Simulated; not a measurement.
# GaC (quartet): correlated methods under varied settings at distance C1–Ga2 = 2.490 Å, part 2 of 2

Gaussian basis; the settings change from run to run.

## (7) CASSCF(3,10)/cc-pVDZ

in.yaml

```yaml
crystal:
  periodic: [false, false, false]
  atoms:
    - {symbol: C, position_ang: [0.000000, 0.000000, 0.000000]}
    - {symbol: Ga, position_ang: [0.000000, 0.000000, 2.490000]}
basis:
  gaussian: {orbitals: cc-pVDZ}
magnetization: {spin_polarized: false, initial_magnetization: 3}
correlation: {active_space: {window: {electrons: 3, orbitals: 10}, states: [{multiplicity: 4, weights: [1, 1]}], root: 1}}
output: {forces: true}
```

On the command line:

```console
> dft run in.yaml --threads 1 --pin off --events-out ev --progress --plain --max-ram 2393MiB
```

Standard output:

```text
Functional definition: HF
  name "HF"
  cite "Fock, Z. Phys. 61, 126 (1930) doi:10.1007/BF01340294"
  parent pbe
  exchange = exact_x
  correlation = 0
773 factors; integrals over basis functions are off by at most 8.4e-8 eV
mean field evaluation 1: about -53358.7789 eV, gradient 7.9e0 eV
mean field evaluation 2: about -53358.7805 eV, gradient 7.9e0 eV
mean field evaluation 4: about -53359.5736 eV, gradient 3.7e0 eV
mean field evaluation 8: about -53359.7361 eV, gradient 1.8e-1 eV
mean field evaluation 16: about -53357.5931 eV, gradient 2.9e-1 eV
mean field evaluation 32: about -53357.5928 eV, gradient 1.7e-6 eV
mean field -53359.73701908 eV, -1960.9341669225 hartree, gradient 3.3e-6 eV, S^2 3.750000; 3 other end points of the search recorded, 0 dependent functions left out
reference -53359.73701908 eV, -1960.9341669225 hartree; 20, 17 occupied and 21, 24 virtual orbitals, 773 factors
state -53360.14153470 eV, -1960.9490325971 hartree
state -53357.68937232 eV, -1960.8589172919 hartree
the calculation of the forces begins
Total energy: -53357.68937232 eV, -1960.8589172919 hartree
Atom 0 at     0.000000     0.000000     0.000000 Å, force    -0.000000    -0.000000    -1.342306 eV/Å
Atom 1 at     0.000000     0.000000     2.490000 Å, force     0.000000     0.000000     1.342306 eV/Å
Dipole moment:    -0.000000    -0.000000    -0.373841 e Å
```

Wall time 13 s (1 thread of Arm Neoverse V2, shared host).

From the report: 120 determinants; active occupations (of the averaged states) 0.99, 0.96, 0.51, 0.49, 0.03, 0.01, 0.01, 0.00, 0.00, 0.00.

## (8) HF/def2-SVPD

in.yaml

```yaml
crystal:
  periodic: [false, false, false]
  atoms:
    - {symbol: C, position_ang: [0.000000, 0.000000, 0.000000]}
    - {symbol: Ga, position_ang: [0.000000, 0.000000, 2.490000]}
basis:
  gaussian: {orbitals: def2-SVPD}
magnetization: {spin_polarized: false, initial_magnetization: 3}
hamiltonian: {xc: hf}
output: {forces: true, orbitals: {seedname: orbitals}}
```

Launched as before.

Standard output:

```text
Functional definition: HF
  name "HF"
  cite "Fock, Z. Phys. 61, 126 (1930) doi:10.1007/BF01340294"
  parent pbe
  exchange = exact_x
  correlation = 0
563 factors; integrals over basis functions are off by at most 5.9e-4 eV
mean field evaluation 1: about -53351.7921 eV, gradient 8.0e0 eV
mean field evaluation 2: about -53351.8016 eV, gradient 8.0e0 eV
mean field evaluation 4: about -53352.6810 eV, gradient 3.7e0 eV
mean field evaluation 8: about -53352.8162 eV, gradient 1.0e0 eV
mean field evaluation 16: about -53352.8456 eV, gradient 2.1e-5 eV
mean field -53352.84559842 eV, -1960.6809118845 hartree, gradient 2.2e-5 eV, S^2 3.750000; 0 other end points of the search recorded, 0 dependent functions left out
the calculation of the forces begins
reference -53352.84559842 eV, -1960.6809118845 hartree; 20, 17 occupied and 38, 41 virtual orbitals, 563 factors
Total energy: -53352.84559842 eV, -1960.6809118845 hartree
Atom 0 at     0.000000     0.000000     0.000000 Å, force     0.000000     0.000000     2.068627 eV/Å
Atom 1 at     0.000000     0.000000     2.490000 Å, force    -0.000000    -0.000000    -2.068627 eV/Å
Dipole moment:    -0.000000    -0.000000     0.910284 e Å
```

Run time: 0.57 s. Hardware: 1 thread of Arm Neoverse V2, shared host.

## (9) BCCD(T) on UHF/cc-pVDZ

in.yaml

```yaml
crystal:
  periodic: [false, false, false]
  atoms:
    - {symbol: C, position_ang: [0.000000, 0.000000, 0.000000]}
    - {symbol: Ga, position_ang: [0.000000, 0.000000, 2.490000]}
basis:
  gaussian: {orbitals: cc-pVDZ, point_charges: [{charge: 0.50, position_ang: [4.146, -0.814, 0.957]}]}
magnetization: {spin_polarized: true, initial_magnetization: 3}
correlation: {method: bccd_t, electrons: valence}
output: {forces: true}
```

Same command.

Standard output:

```text
Functional definition: HF
  name "HF"
  cite "Fock, Z. Phys. 61, 126 (1930) doi:10.1007/BF01340294"
  parent pbe
  exchange = exact_x
  correlation = 0
457 factors; integrals over basis functions are off by at most 6.2e-4 eV
mean field evaluation 1: about -53358.5658 eV, gradient 1.0e1 eV
mean field evaluation 2: about -53358.5670 eV, gradient 1.0e1 eV
mean field evaluation 4: about -53359.7328 eV, gradient 1.5e0 eV
mean field evaluation 8: about -53359.8182 eV, gradient 1.0e-1 eV
mean field evaluation 16: about -53359.7862 eV, gradient 7.7e-1 eV
mean field evaluation 32: about -53358.4960 eV, gradient 5.4e0 eV
mean field evaluation 64: about -53357.7262 eV, gradient 1.7e-1 eV
mean field evaluation 96: about -53357.9386 eV, gradient 1.9e-2 eV
mean field evaluation 128: about -53357.9387 eV, gradient 5.3e-4 eV
mean field -53359.81852731 eV, -1960.9371622944 hartree, gradient 2.2e-6 eV, S^2 3.761898; 7 other end points of the search recorded, 0 dependent functions left out
determinant -53359.81852731 eV, -1960.9371622944 hartree, with singles and doubles -53363.95101376 eV, -1961.0890283704 hartree
determinant -53357.94135446 eV, -1960.8681774649 hartree, with singles and doubles -53361.75188847 eV, -1961.0082120067 hartree
determinant -53357.93869890 eV, -1960.8680798748 hartree, with singles and doubles -53361.80646829 eV, -1961.0102177782 hartree
determinant -53357.72647108 eV, -1960.8602806461 hartree, with singles and doubles -53361.54862602 eV, -1961.0007422496 hartree
10 core orbitals not correlated: weight in the atoms' cores, before any rotation towards them, 1.000 or more for the frozen orbitals, at most 0.000 for the correlated occupied ones
reference -53359.81852731 eV, -1960.9371622944 hartree; 10, 7 occupied and 21, 24 virtual orbitals, 457 factors
second order -3.24784683 eV of doubles, -0.00000000 eV of singles
cycle   1  -4.11370075 eV  change    1.9e-2 eV  update   1.8e-2
cycle   2  -4.11331364 eV  change    3.9e-4 eV  update   4.9e-3
cycle   3  -4.10885991 eV  change    4.5e-3 eV  update   3.4e-3
cycle   4  -4.10829197 eV  change    5.7e-4 eV  update   1.8e-3
cycle   5  -4.10881291 eV  change   -5.2e-4 eV  update   1.1e-3
cycle   6  -4.10862669 eV  change    1.9e-4 eV  update   6.1e-4
cycle   7  -4.10854244 eV  change    8.4e-5 eV  update   2.2e-4
cycle   8  -4.10847560 eV  change    6.7e-5 eV  update   7.6e-5
cycle   9  -4.10845508 eV  change    2.1e-5 eV  update   3.3e-5
cycle  10  -4.10845230 eV  change    2.8e-6 eV  update   1.8e-5
cycle  11  -4.10845694 eV  change   -4.6e-6 eV  update   1.1e-5
cycle  12  -4.10845948 eV  change   -2.5e-6 eV  update   5.5e-6
cycle  13  -4.10845945 eV  change    3.6e-8 eV  update   2.8e-6
cycle  14  -4.10845897 eV  change    4.8e-7 eV  update   1.6e-6
cycle  15  -4.10845909 eV  change   -1.2e-7 eV  update   6.8e-7
cycle  16  -4.10845913 eV  change   -3.7e-8 eV  update   3.1e-7
perturbative correction -0.19054516 eV, -0.0070024054 hartree
the calculation of the forces begins
Total energy: -53364.11753159 eV, -1961.0951477881 hartree
Atom 0 at     0.000000     0.000000     0.000000 Å, force     0.135970    -0.026696     2.089952 eV/Å
Atom 1 at     0.000000     0.000000     2.490000 Å, force    -0.110677     0.021730    -2.017644 eV/Å
Dipole moment:    -0.110528     0.021700     0.779578 e Å
```

Wall time 4.7 s (1 thread of Arm Neoverse V2, shared host).

From the report: ⟨S²⟩ of the determinant 3.762 (pure quartet: 3.75); correlation -4.2990 eV; largest double amplitude 0.07.

## (10) CISD/aug-cc-pVDZ

in.yaml

```yaml
crystal:
  periodic: [false, false, false]
  atoms:
    - {symbol: C, position_ang: [0.000000, 0.000000, 0.000000]}
    - {symbol: Ga, position_ang: [0.000000, 0.000000, 2.490000]}
basis:
  gaussian: {orbitals: aug-cc-pVDZ}
magnetization: {spin_polarized: false, initial_magnetization: 3}
correlation: {active_space: {ras: {orbitals: [7, 3, 39], electrons: 17, max_holes: 2, max_particles: 2}, fixed_orbitals: true}}
```

Launched as before.

Standard output:

```text
Functional definition: HF
  name "HF"
  cite "Fock, Z. Phys. 61, 126 (1930) doi:10.1007/BF01340294"
  parent pbe
  exchange = exact_x
  correlation = 0
650 factors; integrals over basis functions are off by at most 7.7e-4 eV
mean field evaluation 1: about -53358.7093 eV, gradient 9.3e0 eV
mean field evaluation 2: about -53358.7099 eV, gradient 9.3e0 eV
mean field evaluation 4: about -53359.6559 eV, gradient 4.1e0 eV
mean field evaluation 8: about -53359.8315 eV, gradient 3.1e-1 eV
mean field -53359.83557811 eV, -1960.9377888999 hartree, gradient 1.4e-6 eV, S^2 3.750000; 0 other end points of the search recorded, 0 dependent functions left out
reference -53359.83557811 eV, -1960.9377888999 hartree; 20, 17 occupied and 39, 42 virtual orbitals, 650 factors
state -53364.02875421 eV, -1961.0918852793 hartree
Total energy: -53364.02875421 eV, -1961.0918852793 hartree
```

Run time: 62 s. Hardware: 1 thread of Arm Neoverse V2, shared host.

From the report: 245,335 determinants.

## (11) The runs in one table

Where basis and cores are those of an earlier FCI/cc-pVDZ run (-53363.6581 eV), and the state is the same kind, the miss against it is given.

| level | correlated | functions | energy (eV) | from FCI (meV) | time |
| --- | --- | --- | --- | --- | --- |
| HF/cc-pVDZ |  | 41 | -53359.7370 | 3921.1 | 0.48 s |
| CCSD on ROHF/cc-pVDZ | all | 41 | -53364.1428 |  | 1.4 s |
| BCCD(T) on UHF/cc-pVDZ | outside noble gas | 41 | -53363.6009 | 57.2 | 2.2 s |
| HF/cc-pVDZ |  | 41 | -53359.7370 | 3921.1 | 0.33 s |
| BCCD(T) on ROHF/cc-pVDZ (beside a point charge) | outside noble gas | 41 | -53363.7282 |  | 1.4 s |
| CASSCF(3,10)/cc-pVDZ (excited root 1 of an average) |  | 41 | -53357.6894 |  | 13 s |
| HF/def2-SVPD |  | 58 | -53352.8456 |  | 0.57 s |
| BCCD(T) on UHF/cc-pVDZ (beside a point charge) | valence | 41 | -53364.1175 |  | 4.7 s |
| CISD/aug-cc-pVDZ | valence | 59 | -53364.0288 |  | 62 s |

## (12) What came out

This closing draws on all 2 parts.

```
quantity                   value
    runs                       9
quickest      HF/cc-pVDZ, 0.33 s
 slowest  CISD/aug-cc-pVDZ, 62 s
```

In words: Total energies in different bases, with other cores or another treatment of relativity can't be set against each other. CISD/aug-cc-pVDZ took 188 times as long as HF/cc-pVDZ; the jobs differ in more than the method. Hartree-Fock, CASSCF and CASCI lack dynamic correlation by design.
